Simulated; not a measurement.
# AsNH (doublet): PBE, BLYP, r2SCAN, B97M-V, PBE0, B3LYP, wB97M-V over vertical spin and charge gaps, def2-QZVPP

How well do these functionals follow the top wave-function level for AsNH (doublet) over vertical spin and charge gaps?

Computed with an electronic-structure code, Gaussian basis. Level: def2-QZVPP, all electrons in the functionals.

Plan: PBE, BLYP, r2SCAN, B97M-V, PBE0, B3LYP, wB97M-V, at charge 0, doublet; charge 0, quartet; charge 1, singlet; charge 1, triplet.

8 further runs of the same task are left out: 1 that didn't finish, 7 set aside as unsound or not needed. Runs told in other sessions of the task aren't counted.

### Step 1. The geometry

The geometry is a PBE0/def2-TZVP stationary point (not a proven minimum). No spin-orbit coupling is included. The filled d shell of As may be among the frozen orbitals whatever the setting's name suggests.

3 atoms, charge 0, spin multiplicity 2.

Atoms are counted from 1 here; the program's logs count them from 0.

Bond lengths: N1–As2 1.678 Å, N1–H3 1.020 Å. Angles: As2–N1–H3 118.5°.

No dispersion term is added; B97M-V, wB97M-V hold VV10 nonlocal correlation. B3LYP takes the VWN-RPA correlation.

The geometry shown and the zero of energy belong to the point charge 0, doublet. The yardstick, RCCSD(T), and other wave-function levels (R restricted, U unrestricted, valence and pair active spaces) come from earlier runs.

### Step 2. PBE, charge 0, doublet

in.yaml

```yaml
crystal:
  periodic: [false, false, false]
  atoms:
    - {symbol: N, position_ang: [0.000000, -0.129230, 1.386266]}
    - {symbol: As, position_ang: [0.000000, 0.014449, -0.285371]}
    - {symbol: H, position_ang: [0.000000, 0.721828, 1.948000]}
basis:
  gaussian: {orbitals: "def2-QZVPP.json"}
magnetization: {spin_polarized: true, initial_magnetization: 1}
hamiltonian: {xc: {name: PBE}}
output: {orbitals: {seedname: orbitals}}
```

Command:

```console
$ dft run in.yaml --threads 1 --pin off --events-out ev --progress --plain --max-ram 2393MiB
```

Standard output, shortened:

```text
Functional definition: PBE
  name "PBE"
  cite "Perdew, Burke & Ernzerhof, Phys. Rev. Lett. 77, 3865 (1996) doi:10.1103/PhysRevLett.77.3865"
  parent pbe
[...]
724 factors; their error is unknown
[...]
mean field -62337.33062873 eV, -2290.8546468455 hartree, gradient 3.2e-5 eV, S^2 0.754067; 3 other end points of the search recorded, 0 dependent functions left out
reference -62337.33065911 eV, -2290.8546479621 hartree; 21, 20 occupied and 155, 156 virtual orbitals, 724 factors
Total energy: -62337.33065911 eV, -2290.8546479621 hartree
```

Wall time 12 s (1 thread of Arm Neoverse V1, shared host); peak memory 0.29 GiB.

From the report: ⟨S²⟩ of the determinant 0.754 (pure doublet: 0.75).

### Step 3. PBE, charge 0, quartet

in.yaml, as its differences from that of step 2:

```diff
@@ -8,3 +8,3 @@
   gaussian: {orbitals: "def2-QZVPP.json"}
-magnetization: {spin_polarized: true, initial_magnetization: 1}
+magnetization: {spin_polarized: true, initial_magnetization: 3}
 hamiltonian: {xc: {name: PBE}}
```

The command is unchanged.

Standard output, shortened:

```text
Functional definition: PBE
  name "PBE"
  cite "Perdew, Burke & Ernzerhof, Phys. Rev. Lett. 77, 3865 (1996) doi:10.1103/PhysRevLett.77.3865"
  parent pbe
[...]
724 factors; their error is unknown
[...]
mean field -62334.27236598 eV, -2290.7422577624 hartree, gradient 2.3e-6 eV, S^2 3.756298; 4 other end points of the search recorded, 0 dependent functions left out
reference -62334.27239867 eV, -2290.7422589638 hartree; 22, 19 occupied and 154, 157 virtual orbitals, 724 factors
Total energy: -62334.27239867 eV, -2290.7422589638 hartree
```

Wall time 21 s (1 thread of Arm Neoverse V1, shared host); peak memory 0.33 GiB.

From the report: ⟨S²⟩ of the determinant 3.756 (pure quartet: 3.75).

From charge 0, doublet: +70.5 kcal/mol.

### Step 4. PBE, charge 1, singlet

in.yaml, as its differences from that of step 3:

```diff
@@ -8,3 +8,4 @@
   gaussian: {orbitals: "def2-QZVPP.json"}
-magnetization: {spin_polarized: true, initial_magnetization: 3}
+total_charge: 1
+magnetization: {spin_polarized: true, initial_magnetization: 0}
 hamiltonian: {xc: {name: PBE}}
```

The command is unchanged.

Standard output, shortened:

```text
Functional definition: PBE
  name "PBE"
  cite "Perdew, Burke & Ernzerhof, Phys. Rev. Lett. 77, 3865 (1996) doi:10.1103/PhysRevLett.77.3865"
  parent pbe
[...]
724 factors; their error is unknown
[...]
mean field -62329.23952718 eV, -2290.5573043480 hartree, gradient 3.1e-5 eV, S^2 0.000000; 1 other end points of the search recorded, 0 dependent functions left out
reference -62329.23955854 eV, -2290.5573055004 hartree; 20, 20 occupied and 156, 156 virtual orbitals, 724 factors
Total energy: -62329.23955854 eV, -2290.5573055004 hartree
```

Run time: 4.4 s. Hardware: 1 thread of Arm Neoverse V1, shared host.

From the report: ⟨S²⟩ of the determinant 0.000 (pure singlet: 0.00).

From charge 0, doublet: +186.6 kcal/mol.

### Step 5. PBE, charge 1, triplet

in.yaml, as its differences from that of step 4:

```diff
@@ -9,3 +9,3 @@
 total_charge: 1
-magnetization: {spin_polarized: true, initial_magnetization: 0}
+magnetization: {spin_polarized: true, initial_magnetization: 2}
 hamiltonian: {xc: {name: PBE}}
```

Same command.

Standard output, shortened:

```text
Functional definition: PBE
  name "PBE"
  cite "Perdew, Burke & Ernzerhof, Phys. Rev. Lett. 77, 3865 (1996) doi:10.1103/PhysRevLett.77.3865"
  parent pbe
[...]
724 factors; their error is unknown
[...]
mean field -62326.51776101 eV, -2290.4572812862 hartree, gradient 9.0e-6 eV, S^2 2.003735; 10 other end points of the search recorded, 0 dependent functions left out
reference -62326.51779452 eV, -2290.4572825177 hartree; 21, 19 occupied and 155, 157 virtual orbitals, 724 factors
Total energy: -62326.51779452 eV, -2290.4572825177 hartree
```

Run time: 30 s. Hardware: 1 thread of Arm Neoverse V1, shared host; peak memory 0.35 GiB.

From the report: ⟨S²⟩ of the determinant 2.004 (pure triplet: 2.00).

From charge 0, doublet: +249.4 kcal/mol.

### Step 6. BLYP, charge 0, doublet

in.yaml, as its differences from that of step 5:

```diff
@@ -8,5 +8,3 @@
   gaussian: {orbitals: "def2-QZVPP.json"}
-total_charge: 1
-magnetization: {spin_polarized: true, initial_magnetization: 2}
-hamiltonian: {xc: {name: PBE}}
-output: {orbitals: {seedname: orbitals}}
+magnetization: {spin_polarized: true, initial_magnetization: 1}
+hamiltonian: {xc: {name: BLYP}}
```

The command is unchanged.

Standard output, shortened:

```text
Functional definition: BLYP
  name "BLYP"
  cite "Becke, Phys. Rev. A 38, 3098 (1988) doi:10.1103/PhysRevA.38.3098"
  cite "Lee, Yang & Parr, Phys. Rev. B 37, 785 (1988) doi:10.1103/PhysRevB.37.785"
[...]
724 factors; their error is unknown
[...]
mean field -62349.38071025 eV, -2291.2974791734 hartree, gradient 8.1e-5 eV, S^2 0.752522; 4 other end points of the search recorded, 0 dependent functions left out
reference -62349.38095116 eV, -2291.2974880267 hartree; 21, 20 occupied and 155, 156 virtual orbitals, 724 factors
Total energy: -62349.38095116 eV, -2291.2974880267 hartree
```

Wall time 13 s (1 thread of Arm Neoverse V1, shared host); peak memory 0.29 GiB.

From the report: ⟨S²⟩ of the determinant 0.753 (pure doublet: 0.75).

### Step 7. BLYP, charge 0, quartet

in.yaml, as its differences from that of step 6:

```diff
@@ -8,3 +8,3 @@
   gaussian: {orbitals: "def2-QZVPP.json"}
-magnetization: {spin_polarized: true, initial_magnetization: 1}
+magnetization: {spin_polarized: true, initial_magnetization: 3}
 hamiltonian: {xc: {name: BLYP}}
```

The command is unchanged.

Standard output, shortened:

```text
Functional definition: BLYP
  name "BLYP"
  cite "Becke, Phys. Rev. A 38, 3098 (1988) doi:10.1103/PhysRevA.38.3098"
  cite "Lee, Yang & Parr, Phys. Rev. B 37, 785 (1988) doi:10.1103/PhysRevB.37.785"
[...]
724 factors; their error is unknown
[...]
mean field -62346.21901668 eV, -2291.1812890781 hartree, gradient 8.3e-7 eV, S^2 3.755220; 4 other end points of the search recorded, 0 dependent functions left out
reference -62346.21926081 eV, -2291.1812980495 hartree; 22, 19 occupied and 154, 157 virtual orbitals, 724 factors
Total energy: -62346.21926081 eV, -2291.1812980495 hartree
```

Run time: 24 s. Hardware: 1 thread of Arm Neoverse V1, shared host; peak memory 0.32 GiB.

From the report: ⟨S²⟩ of the determinant 3.755 (pure quartet: 3.75).

From charge 0, doublet: +72.9 kcal/mol.

### Step 8. BLYP, charge 1, singlet

in.yaml, as its differences from that of step 7:

```diff
@@ -8,3 +8,4 @@
   gaussian: {orbitals: "def2-QZVPP.json"}
-magnetization: {spin_polarized: true, initial_magnetization: 3}
+total_charge: 1
+magnetization: {spin_polarized: true, initial_magnetization: 0}
 hamiltonian: {xc: {name: BLYP}}
```

The command is unchanged.

Standard output, shortened:

```text
Functional definition: BLYP
  name "BLYP"
  cite "Becke, Phys. Rev. A 38, 3098 (1988) doi:10.1103/PhysRevA.38.3098"
  cite "Lee, Yang & Parr, Phys. Rev. B 37, 785 (1988) doi:10.1103/PhysRevB.37.785"
[...]
724 factors; their error is unknown
[...]
mean field -62341.43688654 eV, -2291.0055490369 hartree, gradient 3.6e-5 eV, S^2 0.000000; 0 other end points of the search recorded, 0 dependent functions left out
reference -62341.43713452 eV, -2291.0055581499 hartree; 20, 20 occupied and 156, 156 virtual orbitals, 724 factors
Total energy: -62341.43713452 eV, -2291.0055581499 hartree
```

It took 4.8 s on 1 thread of Arm Neoverse V1, shared host.

From the report: ⟨S²⟩ of the determinant 0.000 (pure singlet: 0.00).

From charge 0, doublet: +183.2 kcal/mol.

### Step 9. BLYP, charge 1, triplet

in.yaml, as its differences from that of step 8:

```diff
@@ -9,3 +9,3 @@
 total_charge: 1
-magnetization: {spin_polarized: true, initial_magnetization: 0}
+magnetization: {spin_polarized: true, initial_magnetization: 2}
 hamiltonian: {xc: {name: BLYP}}
```

Launched as before.

Standard output, shortened:

```text
Functional definition: BLYP
  name "BLYP"
  cite "Becke, Phys. Rev. A 38, 3098 (1988) doi:10.1103/PhysRevA.38.3098"
  cite "Lee, Yang & Parr, Phys. Rev. B 37, 785 (1988) doi:10.1103/PhysRevB.37.785"
[...]
724 factors; their error is unknown
[...]
mean field -62338.66714958 eV, -2290.9037630810 hartree, gradient 5.9e-6 eV, S^2 2.003575; 11 other end points of the search recorded, 0 dependent functions left out
reference -62338.66739477 eV, -2290.9037720915 hartree; 21, 19 occupied and 155, 157 virtual orbitals, 724 factors
Total energy: -62338.66739477 eV, -2290.9037720915 hartree
```

It took 31 s on 1 thread of Arm Neoverse V1, shared host; peak memory 0.34 GiB.

From the report: ⟨S²⟩ of the determinant 2.004 (pure triplet: 2.00).

From charge 0, doublet: +247.1 kcal/mol.

### Step 10. r2SCAN, charge 0, doublet

in.yaml, as its differences from that of step 9:

```diff
@@ -8,4 +8,3 @@
   gaussian: {orbitals: "def2-QZVPP.json"}
-total_charge: 1
-magnetization: {spin_polarized: true, initial_magnetization: 2}
-hamiltonian: {xc: {name: BLYP}}
+magnetization: {spin_polarized: true, initial_magnetization: 1}
+hamiltonian: {xc: {name: r2SCAN}}
```

Same command.

Standard output, shortened:

```text
Functional definition: r2SCAN
  name "r2SCAN"
  cite "Furness, Kaplan, Ning, Perdew & Sun, J. Phys. Chem. Lett. 11, 8208 (2020) doi:10.1021/acs.jpclett.0c02405"
  cite "Furness, Kaplan, Ning, Perdew & Sun, J. Phys. Chem. Lett. 11, 9248 (2020) doi:10.1021/acs.jpclett.0c03077"
  parent r2scan
[...]
724 factors; their error is unknown
[...]
mean field -62346.87908822 eV, -2291.2055462595 hartree, gradient 5.1e-5 eV, S^2 0.757639; 6 other end points of the search recorded, 0 dependent functions left out
reference -62346.87910007 eV, -2291.2055466952 hartree; 21, 20 occupied and 155, 156 virtual orbitals, 724 factors
Total energy: -62346.87910007 eV, -2291.2055466952 hartree
```

It took 33 s on 1 thread of Arm Neoverse V1, shared host; peak memory 0.33 GiB.

From the report: ⟨S²⟩ of the determinant 0.758 (pure doublet: 0.75).

### Step 11. r2SCAN, charge 0, quartet

in.yaml, as its differences from that of step 10:

```diff
@@ -8,3 +8,3 @@
   gaussian: {orbitals: "def2-QZVPP.json"}
-magnetization: {spin_polarized: true, initial_magnetization: 1}
+magnetization: {spin_polarized: true, initial_magnetization: 3}
 hamiltonian: {xc: {name: r2SCAN}}
```

Same command.

Standard output, shortened:

```text
Functional definition: r2SCAN
  name "r2SCAN"
  cite "Furness, Kaplan, Ning, Perdew & Sun, J. Phys. Chem. Lett. 11, 8208 (2020) doi:10.1021/acs.jpclett.0c02405"
  cite "Furness, Kaplan, Ning, Perdew & Sun, J. Phys. Chem. Lett. 11, 9248 (2020) doi:10.1021/acs.jpclett.0c03077"
  parent r2scan
[...]
724 factors; their error is unknown
[...]
mean field -62344.19597212 eV, -2291.1069435616 hartree, gradient 3.7e-7 eV, S^2 3.765238; 4 other end points of the search recorded, 0 dependent functions left out
reference -62344.19598413 eV, -2291.1069440030 hartree; 22, 19 occupied and 154, 157 virtual orbitals, 724 factors
Total energy: -62344.19598413 eV, -2291.1069440030 hartree
```

Run time: 46 s. Hardware: 1 thread of Arm Neoverse V1, shared host; peak memory 0.37 GiB.

From the report: ⟨S²⟩ of the determinant 3.765 (pure quartet: 3.75).

From charge 0, doublet: +61.9 kcal/mol.

### Step 12. r2SCAN, charge 1, singlet

in.yaml, as its differences from that of step 11:

```diff
@@ -8,3 +8,4 @@
   gaussian: {orbitals: "def2-QZVPP.json"}
-magnetization: {spin_polarized: true, initial_magnetization: 3}
+total_charge: 1
+magnetization: {spin_polarized: true, initial_magnetization: 0}
 hamiltonian: {xc: {name: r2SCAN}}
```

Launched as before.

Standard output, shortened:

```text
Functional definition: r2SCAN
  name "r2SCAN"
  cite "Furness, Kaplan, Ning, Perdew & Sun, J. Phys. Chem. Lett. 11, 8208 (2020) doi:10.1021/acs.jpclett.0c02405"
  cite "Furness, Kaplan, Ning, Perdew & Sun, J. Phys. Chem. Lett. 11, 9248 (2020) doi:10.1021/acs.jpclett.0c03077"
  parent r2scan
[...]
724 factors; their error is unknown
[...]
mean field -62338.57825055 eV, -2290.9004961017 hartree, gradient 4.0e-6 eV, S^2 0.000000; 3 other end points of the search recorded, 0 dependent functions left out
reference -62338.57826195 eV, -2290.9004965207 hartree; 20, 20 occupied and 156, 156 virtual orbitals, 724 factors
Total energy: -62338.57826195 eV, -2290.9004965207 hartree
```

Wall time 15 s (1 thread of Arm Neoverse V1, shared host).

From the report: ⟨S²⟩ of the determinant 0.000 (pure singlet: 0.00).

From charge 0, doublet: +191.4 kcal/mol.

### Step 13. r2SCAN, charge 1, triplet

in.yaml, as its differences from that of step 12:

```diff
@@ -9,3 +9,3 @@
 total_charge: 1
-magnetization: {spin_polarized: true, initial_magnetization: 0}
+magnetization: {spin_polarized: true, initial_magnetization: 2}
 hamiltonian: {xc: {name: r2SCAN}}
```

Same command.

Standard output, shortened:

```text
Functional definition: r2SCAN
  name "r2SCAN"
  cite "Furness, Kaplan, Ning, Perdew & Sun, J. Phys. Chem. Lett. 11, 8208 (2020) doi:10.1021/acs.jpclett.0c02405"
  cite "Furness, Kaplan, Ning, Perdew & Sun, J. Phys. Chem. Lett. 11, 9248 (2020) doi:10.1021/acs.jpclett.0c03077"
  parent r2scan
[...]
724 factors; their error is unknown
[...]
mean field -62336.16910143 eV, -2290.8119615047 hartree, gradient 7.7e-6 eV, S^2 2.011735; 7 other end points of the search recorded, 0 dependent functions left out
reference -62336.16911373 eV, -2290.8119619567 hartree; 21, 19 occupied and 155, 157 virtual orbitals, 724 factors
Total energy: -62336.16911373 eV, -2290.8119619567 hartree
```

Wall time 56 s (1 thread of Arm Neoverse V1, shared host); peak memory 0.36 GiB.

From the report: ⟨S²⟩ of the determinant 2.012 (pure triplet: 2.00).

From charge 0, doublet: +247.0 kcal/mol.

### Step 14. B97M-V, charge 0, doublet

in.yaml, as its differences from that of step 13:

```diff
@@ -8,4 +8,3 @@
   gaussian: {orbitals: "def2-QZVPP.json"}
-total_charge: 1
-magnetization: {spin_polarized: true, initial_magnetization: 2}
-hamiltonian: {xc: {name: r2SCAN}}
+magnetization: {spin_polarized: true, initial_magnetization: 1}
+hamiltonian: {xc: {name: B97M-V}}
```

Same command.

Standard output, shortened:

```text
Functional definition: B97M-V
  name "B97M-V"
  cite "Mardirossian & Head-Gordon, J. Chem. Phys. 142, 074111 (2015) doi:10.1063/1.4907719"
  cite "Becke, J. Chem. Phys. 107, 8554 (1997) doi:10.1063/1.475007"
  cite "Vydrov & Van Voorhis, J. Chem. Phys. 133, 244103 (2010) doi:10.1063/1.3521275"
  # Of w^i u^j: cxij and so on, Table III.
[...]
  gx(w, u) = cx00 + cx01*u + cx02*u^2 + (cx10 + cx11*u)*w
[...]
  gos(w, u) = cos00 + cos01*u + cos03*u^3 + cos10*w + cos32*w^3*u^2
[...]
      + integral(e_c_pw_mod_opposite_spin*gos(b97_w_opposite, b97_u_opposite)) + vv10(b, c)
724 factors; their error is unknown
[...]
mean field -62336.31281685 eV, -2290.8172429488 hartree, gradient 5.6e-5 eV, S^2 0.757718; 7 other end points of the search recorded, 0 dependent functions left out
reference -62336.31286125 eV, -2290.8172445803 hartree; 21, 20 occupied and 155, 156 virtual orbitals, 724 factors
Total energy: -62336.31286125 eV, -2290.8172445803 hartree
```

It took 54 s on 1 thread of Arm Neoverse V1, shared host; peak memory 0.38 GiB.

From the report: ⟨S²⟩ of the determinant 0.758 (pure doublet: 0.75).

### Step 15. B97M-V, charge 0, quartet

in.yaml, as its differences from that of step 14:

```diff
@@ -8,3 +8,3 @@
   gaussian: {orbitals: "def2-QZVPP.json"}
-magnetization: {spin_polarized: true, initial_magnetization: 1}
+magnetization: {spin_polarized: true, initial_magnetization: 3}
 hamiltonian: {xc: {name: B97M-V}}
```

Same command.

Standard output, shortened:

```text
Functional definition: B97M-V
  name "B97M-V"
  cite "Mardirossian & Head-Gordon, J. Chem. Phys. 142, 074111 (2015) doi:10.1063/1.4907719"
  cite "Becke, J. Chem. Phys. 107, 8554 (1997) doi:10.1063/1.475007"
  cite "Vydrov & Van Voorhis, J. Chem. Phys. 133, 244103 (2010) doi:10.1063/1.3521275"
  # Of w^i u^j: cxij and so on, Table III.
[...]
  gx(w, u) = cx00 + cx01*u + cx02*u^2 + (cx10 + cx11*u)*w
[...]
  gos(w, u) = cos00 + cos01*u + cos03*u^3 + cos10*w + cos32*w^3*u^2
[...]
      + integral(e_c_pw_mod_opposite_spin*gos(b97_w_opposite, b97_u_opposite)) + vv10(b, c)
724 factors; their error is unknown
[...]
mean field -62333.55558856 eV, -2290.7159166780 hartree, gradient 1.1e-5 eV, S^2 3.762573; 4 other end points of the search recorded, 0 dependent functions left out
reference -62333.55563532 eV, -2290.7159183965 hartree; 22, 19 occupied and 154, 157 virtual orbitals, 724 factors
Total energy: -62333.55563532 eV, -2290.7159183965 hartree
```

Run time: 77 s. Hardware: 1 thread of Arm Neoverse V1, shared host; peak memory 0.43 GiB.

From the report: ⟨S²⟩ of the determinant 3.763 (pure quartet: 3.75).

From charge 0, doublet: +63.6 kcal/mol.

### Step 16. B97M-V, charge 1, singlet

in.yaml, as its differences from that of step 15:

```diff
@@ -8,3 +8,4 @@
   gaussian: {orbitals: "def2-QZVPP.json"}
-magnetization: {spin_polarized: true, initial_magnetization: 3}
+total_charge: 1
+magnetization: {spin_polarized: true, initial_magnetization: 0}
 hamiltonian: {xc: {name: B97M-V}}
```

Launched as before.

Standard output, shortened:

```text
Functional definition: B97M-V
  name "B97M-V"
  cite "Mardirossian & Head-Gordon, J. Chem. Phys. 142, 074111 (2015) doi:10.1063/1.4907719"
  cite "Becke, J. Chem. Phys. 107, 8554 (1997) doi:10.1063/1.475007"
  cite "Vydrov & Van Voorhis, J. Chem. Phys. 133, 244103 (2010) doi:10.1063/1.3521275"
  # Of w^i u^j: cxij and so on, Table III.
[...]
  gx(w, u) = cx00 + cx01*u + cx02*u^2 + (cx10 + cx11*u)*w
[...]
  gos(w, u) = cos00 + cos01*u + cos03*u^3 + cos10*w + cos32*w^3*u^2
[...]
      + integral(e_c_pw_mod_opposite_spin*gos(b97_w_opposite, b97_u_opposite)) + vv10(b, c)
724 factors; their error is unknown
[...]
mean field -62328.12174274 eV, -2290.5162265275 hartree, gradient 1.3e-5 eV, S^2 0.000000; 1 other end points of the search recorded, 0 dependent functions left out
reference -62328.12178852 eV, -2290.5162282096 hartree; 20, 20 occupied and 156, 156 virtual orbitals, 724 factors
Total energy: -62328.12178852 eV, -2290.5162282096 hartree
```

Run time: 20 s. Hardware: 1 thread of Arm Neoverse V1, shared host; peak memory 0.27 GiB.

From the report: ⟨S²⟩ of the determinant 0.000 (pure singlet: 0.00).

From charge 0, doublet: +188.9 kcal/mol.

### Step 17. B97M-V, charge 1, triplet

in.yaml, as its differences from that of step 16:

```diff
@@ -9,3 +9,3 @@
 total_charge: 1
-magnetization: {spin_polarized: true, initial_magnetization: 0}
+magnetization: {spin_polarized: true, initial_magnetization: 2}
 hamiltonian: {xc: {name: B97M-V}}
```

The command is unchanged.

Standard output, shortened:

```text
Functional definition: B97M-V
  name "B97M-V"
  cite "Mardirossian & Head-Gordon, J. Chem. Phys. 142, 074111 (2015) doi:10.1063/1.4907719"
  cite "Becke, J. Chem. Phys. 107, 8554 (1997) doi:10.1063/1.475007"
  cite "Vydrov & Van Voorhis, J. Chem. Phys. 133, 244103 (2010) doi:10.1063/1.3521275"
  # Of w^i u^j: cxij and so on, Table III.
[...]
  gx(w, u) = cx00 + cx01*u + cx02*u^2 + (cx10 + cx11*u)*w
[...]
  gos(w, u) = cos00 + cos01*u + cos03*u^3 + cos10*w + cos32*w^3*u^2
[...]
      + integral(e_c_pw_mod_opposite_spin*gos(b97_w_opposite, b97_u_opposite)) + vv10(b, c)
724 factors; their error is unknown
[...]
mean field -62325.62172889 eV, -2290.4243527131 hartree, gradient 9.0e-6 eV, S^2 2.007060; 10 other end points of the search recorded, 0 dependent functions left out
reference -62325.62177728 eV, -2290.4243544911 hartree; 21, 19 occupied and 155, 157 virtual orbitals, 724 factors
Total energy: -62325.62177728 eV, -2290.4243544911 hartree
```

It took 1.8 min on 1 thread of Arm Neoverse V1, shared host; peak memory 0.42 GiB.

From the report: ⟨S²⟩ of the determinant 2.007 (pure triplet: 2.00).

From charge 0, doublet: +246.5 kcal/mol.

### Step 18. PBE0, charge 0, doublet

in.yaml, as its differences from that of step 17:

```diff
@@ -8,4 +8,4 @@
   gaussian: {orbitals: "def2-QZVPP.json"}
-total_charge: 1
-magnetization: {spin_polarized: true, initial_magnetization: 2}
-hamiltonian: {xc: {name: B97M-V}}
+magnetization: {spin_polarized: true, initial_magnetization: 1}
+hamiltonian: {xc: {name: PBE0}}
+output: {orbitals: {seedname: orbitals}}
```

Same command.

Standard output, shortened:

```text
Functional definition: PBE0
  name "PBE0"
  cite "Adamo & Barone, J. Chem. Phys. 110, 6158 (1999) doi:10.1063/1.478522"
  cite "Perdew, Burke & Ernzerhof, Phys. Rev. Lett. 77, 3865 (1996) doi:10.1103/PhysRevLett.77.3865"
  parent pbe
[...]
793 factors; their error is unknown
[...]
mean field -62338.76929139 eV, -2290.9075167232 hartree, gradient 3.6e-5 eV, S^2 0.759806; 3 other end points of the search recorded, 0 dependent functions left out
reference -62338.76931426 eV, -2290.9075175636 hartree; 21, 20 occupied and 155, 156 virtual orbitals, 793 factors
Total energy: -62338.76931426 eV, -2290.9075175636 hartree
```

Run time: 12 s. Hardware: 1 thread of Arm Neoverse V1, shared host; peak memory 0.33 GiB.

From the report: ⟨S²⟩ of the determinant 0.760 (pure doublet: 0.75).

[end of part 1 of 2]
